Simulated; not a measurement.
# BGeNH (quartet): one geometry, many settings at a displaced geometry (v2), part 2 of 2

Gaussian basis; the settings change from run to run. Earlier steps stand in the parts before.

### 6 CCSD/cc-pVDZ

in.yaml

```yaml
crystal:
  periodic: [false, false, false]
  atoms:
    - {symbol: B, position_ang: [0.064549, -0.280068, 0.971846]}
    - {symbol: N, position_ang: [-0.100283, -0.196373, -0.378112]}
    - {symbol: Ge, position_ang: [-0.023687, -0.146529, -2.276100]}
    - {symbol: H, position_ang: [0.059421, 0.622970, 1.682366]}
basis:
  gaussian: {orbitals: cc-pVDZ}
magnetization: {spin_polarized: true, initial_magnetization: 3}
hamiltonian: {xc: {name: PBE}}
correlation: {method: ccsd, electrons: outside_noble_gas}
```

The run is started by

```console
dft run in.yaml --threads 1 --pin off --events-out ev --progress --plain --max-ram 2393MiB
```

Output:

```text
Functional definition: PBE
  name "PBE"
  cite "Perdew, Burke & Ernzerhof, Phys. Rev. Lett. 77, 3865 (1996) doi:10.1103/PhysRevLett.77.3865"
  parent pbe
  parameter kappa = 0.804
  parameter beta = 0.06672455060314922
  exchange = pbe_x(kappa = kappa, mu = beta*pi^2/3)
  correlation = pbe_c(beta = beta)
640 factors; integrals over basis functions are off by at most 8.6e-4 eV
mean field evaluation 1: about -58660.9083 eV, gradient 5.7e1 eV
mean field evaluation 2: about -58660.9054 eV, gradient 5.7e1 eV
mean field evaluation 4: about -58677.3834 eV, gradient 3.2e1 eV
mean field evaluation 8: about -58683.9116 eV, gradient 1.3e0 eV
mean field evaluation 16: about -58683.9301 eV, gradient 6.7e-3 eV
mean field evaluation 32: about -58681.5688 eV, gradient 7.8e0 eV
mean field evaluation 64: about -58683.5616 eV, gradient 9.2e-1 eV
mean field evaluation 96: about -58651.0683 eV, gradient 2.3e1 eV
mean field -58683.93012806 eV, -2156.5946548096 hartree, gradient 1.6e-6 eV, S^2 3.757082; 8 other end points of the search recorded, 0 dependent functions left out
16 core orbitals not correlated: weight in the atoms' cores, before any rotation towards them, 0.998 or more for the frozen orbitals, at most 0.001 for the correlated occupied ones
reference -58636.83970842 eV, -2154.8641138070 hartree; 8, 5 occupied and 36, 39 virtual orbitals, 640 factors
second order -8.26893435 eV of doubles, -0.62373414 eV of singles
cycle   1  -8.56737808 eV  change   -9.0e-2 eV  update   1.0e-1
cycle   2  -8.91505367 eV  change   -3.5e-1 eV  update   4.5e-2
cycle   3  -9.05565960 eV  change   -1.4e-1 eV  update   2.3e-2
cycle   4  -9.07478174 eV  change   -1.9e-2 eV  update   1.4e-2
cycle   5  -9.08851768 eV  change   -1.4e-2 eV  update   9.4e-3
cycle   6  -9.09249946 eV  change   -4.0e-3 eV  update   4.8e-3
cycle   7  -9.09467461 eV  change   -2.2e-3 eV  update   2.3e-3
cycle   8  -9.09520005 eV  change   -5.3e-4 eV  update   1.5e-3
cycle   9  -9.09555724 eV  change   -3.6e-4 eV  update   1.2e-3
cycle  10  -9.09591443 eV  change   -3.6e-4 eV  update   1.0e-3
cycle  11  -9.09702902 eV  change   -1.1e-3 eV  update   8.4e-4
cycle  12  -9.09798453 eV  change   -9.6e-4 eV  update   5.9e-4
cycle  13  -9.09867641 eV  change   -6.9e-4 eV  update   4.1e-4
cycle  14  -9.09864968 eV  change    2.7e-5 eV  update   2.8e-4
cycle  15  -9.09883171 eV  change   -1.8e-4 eV  update   2.1e-4
cycle  16  -9.09882585 eV  change    5.9e-6 eV  update   1.8e-4
cycle  17  -9.09892559 eV  change   -1.0e-4 eV  update   1.7e-4
cycle  18  -9.09893404 eV  change   -8.4e-6 eV  update   1.6e-4
cycle  19  -9.09889964 eV  change    3.4e-5 eV  update   1.4e-4
cycle  20  -9.09895536 eV  change   -5.6e-5 eV  update   1.0e-4
cycle  21  -9.09895718 eV  change   -1.8e-6 eV  update   6.9e-5
cycle  22  -9.09902202 eV  change   -6.5e-5 eV  update   4.8e-5
cycle  23  -9.09900958 eV  change    1.2e-5 eV  update   3.7e-5
cycle  24  -9.09900554 eV  change    4.0e-6 eV  update   2.8e-5
cycle  25  -9.09900259 eV  change    3.0e-6 eV  update   2.4e-5
cycle  26  -9.09900147 eV  change    1.1e-6 eV  update   2.0e-5
cycle  27  -9.09901568 eV  change   -1.4e-5 eV  update   1.6e-5
cycle  28  -9.09901572 eV  change   -3.9e-8 eV  update   9.7e-6
WARN: the results are in doubt because among natural orbitals full CI differs from the method by -0.140 eV
Total energy: -58645.93872414 eV, -2155.1984964673 hartree
In doubt: among natural orbitals full CI differs from the method by -0.140 eV
```

Run time: 11 s. Hardware: 1 thread of Arm Neoverse V1, shared host.

From the report: ⟨S²⟩ of the determinant 3.757 (pure quartet: 3.75); correlation -9.0990 eV; T1 0.047; largest double amplitude 0.08. The orbitals are Kohn-Sham ones, so correlation energy and T1 don't compare with those on Hartree-Fock orbitals. Mind the lines of doubt at the end of the log.

### 7 CASSCF(5,4)/STO-3G

in.yaml

```yaml
crystal:
  periodic: [false, false, false]
  atoms:
    - {symbol: B, position_ang: [0.064549, -0.280068, 0.971846]}
    - {symbol: N, position_ang: [-0.100283, -0.196373, -0.378112]}
    - {symbol: Ge, position_ang: [-0.023687, -0.146529, -2.276100]}
    - {symbol: H, position_ang: [0.059421, 0.622970, 1.682366]}
basis:
  gaussian: {orbitals: STO-3G}
magnetization: {spin_polarized: false, initial_magnetization: 3}
correlation: {active_space: {window: {electrons: 5, orbitals: 4}, states: [{multiplicity: 4, weights: [0.5, 1]}], root: 1}}
scf: {lower_state_search: off}
```

The command is unchanged.

Output:

```text
Functional definition: HF
  name "HF"
  cite "Fock, Z. Phys. 61, 126 (1930) doi:10.1007/BF01340294"
  parent pbe
  exchange = exact_x
  correlation = 0
these checks for a lower state are left out or cut short: stability, starts, cluster_reference, orbital_swaps, neighbouring_geometries, increment
408 factors; integrals over basis functions are off by at most 3.5e-8 eV
mean field evaluation 1: about -57965.2870 eV, gradient 1.2e1 eV
mean field evaluation 2: about -57965.3262 eV, gradient 1.2e1 eV
mean field evaluation 4: about -57967.1113 eV, gradient 2.9e0 eV
mean field evaluation 8: about -57967.7399 eV, gradient 1.3e0 eV
mean field evaluation 16: about -57967.7996 eV, gradient 7.8e-6 eV
mean field -57967.79955337 eV, -2130.2773416004 hartree, gradient 1.2e-6 eV, S^2 3.750000; 0 other end points of the search recorded, 0 dependent functions left out
reference -57967.79955337 eV, -2130.2773416004 hartree; 24, 21 occupied and 5, 8 virtual orbitals, 408 factors
state -57967.77395411 eV, -2130.2764008453 hartree
state -57967.24680181 eV, -2130.2570283555 hartree
Total energy: -57967.24680181 eV, -2130.2570283555 hartree
Checks for a lower state left out: stability, starts, cluster_reference, orbital_swaps, neighbouring_geometries, increment
```

Run time: 0.46 s. Hardware: 1 thread of Arm Neoverse V1, shared host.

From the report: 4 determinants; active occupations (of the averaged states) 1.67, 1.33, 1.00, 1.00.

### 8 HF (ROHF)/6-31G

Changes to in.yaml since step 7:

```diff
@@ -8,5 +8,5 @@
 basis:
-  gaussian: {orbitals: STO-3G}
+  gaussian: {orbitals: 6-31G}
 magnetization: {spin_polarized: false, initial_magnetization: 3}
-correlation: {active_space: {window: {electrons: 5, orbitals: 4}, states: [{multiplicity: 4, weights: [0.5, 1]}], root: 1}}
-scf: {lower_state_search: off}
+hamiltonian: {xc: hf}
+output: {forces: true, orbitals: {seedname: orbitals}}
```

The command is unchanged.

Output:

```text
Functional definition: HF
  name "HF"
  cite "Fock, Z. Phys. 61, 126 (1930) doi:10.1007/BF01340294"
  parent pbe
  exchange = exact_x
  correlation = 0
540 factors; integrals over basis functions are off by at most 5.1e-4 eV
mean field evaluation 1: about -58625.2696 eV, gradient 2.4e1 eV
mean field evaluation 2: about -58625.3292 eV, gradient 2.4e1 eV
mean field evaluation 4: about -58627.9828 eV, gradient 3.0e0 eV
mean field evaluation 8: about -58628.6164 eV, gradient 2.1e0 eV
mean field evaluation 16: about -58629.4630 eV, gradient 7.8e-2 eV
mean field evaluation 32: about -58625.5496 eV, gradient 1.6e1 eV
mean field evaluation 64: about -58629.4095 eV, gradient 4.9e-1 eV
mean field evaluation 96: about -58629.3569 eV, gradient 9.0e-1 eV
mean field evaluation 128: about -58629.4720 eV, gradient 1.3e-1 eV
mean field evaluation 160: about -58629.4652 eV, gradient 6.2e-2 eV
mean field evaluation 192: about -58628.9161 eV, gradient 2.2e0 eV
mean field evaluation 224: about -58629.4516 eV, gradient 1.4e-1 eV
mean field evaluation 256: about -58628.9612 eV, gradient 1.4e0 eV
mean field evaluation 288: about -58629.3029 eV, gradient 7.9e-1 eV
mean field evaluation 320: about -58629.1151 eV, gradient 2.6e0 eV
mean field evaluation 352: about -58629.4244 eV, gradient 3.2e-1 eV
mean field evaluation 384: about -58627.0236 eV, gradient 1.5e1 eV
mean field evaluation 416: about -58628.1522 eV, gradient 7.4e-3 eV
mean field evaluation 448: about -58628.5314 eV, gradient 1.5e-4 eV
mean field -58629.47686223 eV, -2154.5935342002 hartree, gradient 2.6e-6 eV, S^2 3.750000; 6 other end points of the search recorded, 0 dependent functions left out
the calculation of the forces begins
reference -58629.47686223 eV, -2154.5935342002 hartree; 24, 21 occupied and 25, 28 virtual orbitals, 540 factors
Total energy: -58629.47686223 eV, -2154.5935342002 hartree
Atom 0 at     0.064549    -0.280068     0.971846 Å, force     0.211239    -1.285796     1.771764 eV/Å
Atom 1 at    -0.100283    -0.196373    -0.378112 Å, force    -0.127114     0.106545    -2.514329 eV/Å
Atom 2 at    -0.023687    -0.146529    -2.276100 Å, force    -0.072442     0.087283     0.145008 eV/Å
Atom 3 at     0.059421     0.622970     1.682366 Å, force    -0.011683     1.091968     0.597557 eV/Å
Dipole moment:     0.015714     0.049911    -0.329421 e Å
```

Wall time 4.5 s (1 thread of Arm Neoverse V1, shared host).

### 9 MP2 on ROHF/6-31G

Changes to in.yaml since step 8:

```diff
@@ -10,3 +10,5 @@
 magnetization: {spin_polarized: false, initial_magnetization: 3}
-hamiltonian: {xc: hf}
-output: {forces: true, orbitals: {seedname: orbitals}}
+hamiltonian: {pseudopotentials: {relativity: none}}
+correlation: {method: mp2, electrons: all}
+accuracy: high
+output: {forces: true}
```

The command is unchanged.

Output:

```text
Functional definition: HF
  name "HF"
  cite "Fock, Z. Phys. 61, 126 (1930) doi:10.1007/BF01340294"
  parent pbe
  exchange = exact_x
  correlation = 0
929 factors; integrals over basis functions are off by at most 4.6e-9 eV
mean field evaluation 1: about -58625.2576 eV, gradient 2.4e1 eV
mean field evaluation 2: about -58625.3277 eV, gradient 2.4e1 eV
mean field evaluation 4: about -58627.9832 eV, gradient 3.0e0 eV
mean field evaluation 8: about -58628.6186 eV, gradient 2.1e0 eV
mean field evaluation 16: about -58629.4633 eV, gradient 7.3e-2 eV
mean field evaluation 32: about -58624.2802 eV, gradient 1.7e1 eV
mean field evaluation 64: about -58629.4757 eV, gradient 3.5e-1 eV
mean field evaluation 96: about -58629.4769 eV, gradient 8.3e-2 eV
mean field evaluation 128: about -58627.9093 eV, gradient 5.7e0 eV
mean field evaluation 160: about -58628.1197 eV, gradient 1.4e0 eV
mean field evaluation 192: about -58628.1526 eV, gradient 1.8e-5 eV
mean field evaluation 224: about -58629.4636 eV, gradient 5.5e-3 eV
mean field -58629.47719480 eV, -2154.5935464217 hartree, gradient 9.2e-8 eV, S^2 3.750000; 13 other end points of the search recorded, 0 dependent functions left out
mean field evaluation 256: about -58629.5428 eV, gradient 3.8e-2 eV
mean field evaluation 288: about -58629.5435 eV, gradient 2.6e-4 eV
mean field evaluation 320: about -58627.5553 eV, gradient 1.1e1 eV
mean field evaluation 352: about -58629.5291 eV, gradient 4.0e-1 eV
reference -58629.47719480 eV, -2154.5935464217 hartree; 24, 21 occupied and 25, 28 virtual orbitals, 929 factors
second order -9.87463667 eV of doubles, -0.04366275 eV of singles
the calculation of the forces begins
Total energy: -58639.39549421 eV, -2154.9580372023 hartree
Atom 0 at     0.064549    -0.280068     0.971846 Å, force     0.168132    -1.469044     1.281897 eV/Å
Atom 1 at    -0.100283    -0.196373    -0.378112 Å, force    -0.094388     0.103566    -1.588393 eV/Å
Atom 2 at    -0.023687    -0.146529    -2.276100 Å, force    -0.056011     0.088076    -0.439127 eV/Å
Atom 3 at     0.059421     0.622970     1.682366 Å, force    -0.017733     1.277402     0.745623 eV/Å
Dipole moment:     0.008088     0.065000    -0.251499 e Å
```

It took 12 s on 1 thread of Arm Neoverse V1, shared host.

### 10 MRCISD+Q(relaxed)(9,7)/STO-3G

Changes to in.yaml since step 9:

```diff
@@ -8,7 +8,4 @@
 basis:
-  gaussian: {orbitals: 6-31G}
+  gaussian: {orbitals: STO-3G}
 magnetization: {spin_polarized: false, initial_magnetization: 3}
-hamiltonian: {pseudopotentials: {relativity: none}}
-correlation: {method: mp2, electrons: all}
-accuracy: high
-output: {forces: true}
+correlation: {method: fic_mrcisd_q_relaxed, electrons: outside_noble_gas, active_space: {window: {electrons: 9, orbitals: 7}}}
```

Same command.

Output:

```text
Functional definition: HF
  name "HF"
  cite "Fock, Z. Phys. 61, 126 (1930) doi:10.1007/BF01340294"
  parent pbe
  exchange = exact_x
  correlation = 0
320 factors; integrals over basis functions are off by at most 6.0e-5 eV
mean field evaluation 1: about -57965.2910 eV, gradient 1.2e1 eV
mean field evaluation 2: about -57965.3257 eV, gradient 1.2e1 eV
mean field evaluation 4: about -57967.1106 eV, gradient 2.9e0 eV
mean field evaluation 8: about -57967.7390 eV, gradient 1.3e0 eV
mean field evaluation 16: about -57967.7993 eV, gradient 7.4e-6 eV
mean field evaluation 32: about -57965.1800 eV, gradient 3.7e0 eV
mean field evaluation 64: about -57967.7004 eV, gradient 3.5e-1 eV
mean field evaluation 96: about -57967.7982 eV, gradient 1.8e-2 eV
mean field -57967.79934143 eV, -2130.2773338120 hartree, gradient 7.4e-6 eV, S^2 3.750000; 10 other end points of the search recorded, 0 dependent functions left out
reference -57967.79934143 eV, -2130.2773338120 hartree; 24, 21 occupied and 5, 8 virtual orbitals, 320 factors
state -57968.49126540 eV, -2130.3027615487 hartree
contracted CI cycle   1: correlation 0.00000000 eV, 0.0000000000 hartree, residual 1.18e1 eV
contracted CI cycle   2: correlation -2.70942720 eV, -0.0995696131 hartree, residual 3.41e0 eV
contracted CI cycle   3: correlation -3.05041058 eV, -0.1121005213 hartree, residual 1.70e0 eV
contracted CI cycle   4: correlation -3.14436334 eV, -0.1155532214 hartree, residual 9.38e-1 eV
contracted CI cycle   5: correlation -3.16689713 eV, -0.1163813230 hartree, residual 4.65e-1 eV
contracted CI cycle   6: correlation -3.17304304 eV, -0.1166071810 hartree, residual 2.12e-1 eV
contracted CI cycle   7: correlation -3.17438841 eV, -0.1166566225 hartree, residual 9.42e-2 eV
contracted CI cycle   8: correlation -3.17468095 eV, -0.1166673730 hartree, residual 4.99e-2 eV
contracted CI cycle   9: correlation -3.17479484 eV, -0.1166715584 hartree, residual 3.46e-2 eV
contracted CI cycle  10: correlation -3.17484643 eV, -0.1166734543 hartree, residual 2.32e-2 eV
contracted CI cycle  11: correlation -3.17486652 eV, -0.1166741927 hartree, residual 1.30e-2 eV
contracted CI cycle  12: correlation -3.17487254 eV, -0.1166744138 hartree, residual 6.98e-3 eV
contracted CI cycle  13: correlation -3.17487428 eV, -0.1166744778 hartree, residual 3.82e-3 eV
contracted CI cycle  14: correlation -3.17487477 eV, -0.1166744958 hartree, residual 1.94e-3 eV
contracted CI cycle  15: correlation -3.17487490 eV, -0.1166745006 hartree, residual 9.99e-4 eV
state -57968.49126540 eV, -2130.3027615487 hartree; corrected -57972.02047868 eV, -2130.4324577447 hartree
Total energy: -57972.02047868 eV, -2130.4324577447 hartree
```

Wall time 3.5 s (1 thread of Arm Neoverse V1, shared host).

From the report: 245 determinants; active occupations 2.00, 1.99, 1.79, 1.04, 1.00, 0.97, 0.22.

### 11 All runs side by side

 † marks a result that the program doubts.

| level | correlated | functions | energy (eV) | time |
| --- | --- | --- | --- | --- |
| MP2 on UHF/cc-pVDZ | outside noble gas | 60 | -58645.2115 | 8 s |
| CCSDT(Q)/B on UHF/STO-3G (beside a point charge) | outside noble gas | 29 | -57971.9284 | 9 s |
| CCSD on ROHF/cc-pVDZ (beside a point charge) | outside noble gas | 60 | -58646.4687 | 36 s |
| BCCD/def2-SVP (on B3LYP orbitals, relativity set) † | outside noble gas | 65 | -59105.1064 | 23 s |
| CCSD/cc-pVDZ (on PBE orbitals) † | outside noble gas | 60 | -58645.9387 | 11 s |
| CASSCF(5,4)/STO-3G (excited root 1 of an average) |  | 29 | -57967.2468 | 0.46 s |
| HF (ROHF)/6-31G |  | 49 | -58629.4769 | 4.5 s |
| MP2 on ROHF/6-31G | all | 49 | -58639.3955 | 12 s |
| MRCISD+Q(relaxed)(9,7)/STO-3G | outside noble gas | 29 | -57972.0205 | 3.5 s |

### 12 What came out

The summary covers parts 1 to 2.

| quantity | value |
| --- | --- |
| runs | 9 |
| quickest | CASSCF(5,4)/STO-3G (excited root 1 of an average), 0.46 s |
| slowest | CCSD on ROHF/cc-pVDZ (beside a point charge), 36 s |

In words: Total energies in different bases, with other cores or another treatment of relativity can't be set against each other. «valence» and «outside noble gas» are the program's key words; the logs give how many orbitals each freezes, and for Ga to Kr the 3d shell needn't follow the word's plain sense. CCSD on ROHF/cc-pVDZ (beside a point charge) took 77 times as long as CASSCF(5,4)/STO-3G (excited root 1 of an average); the jobs differ in more than the method.
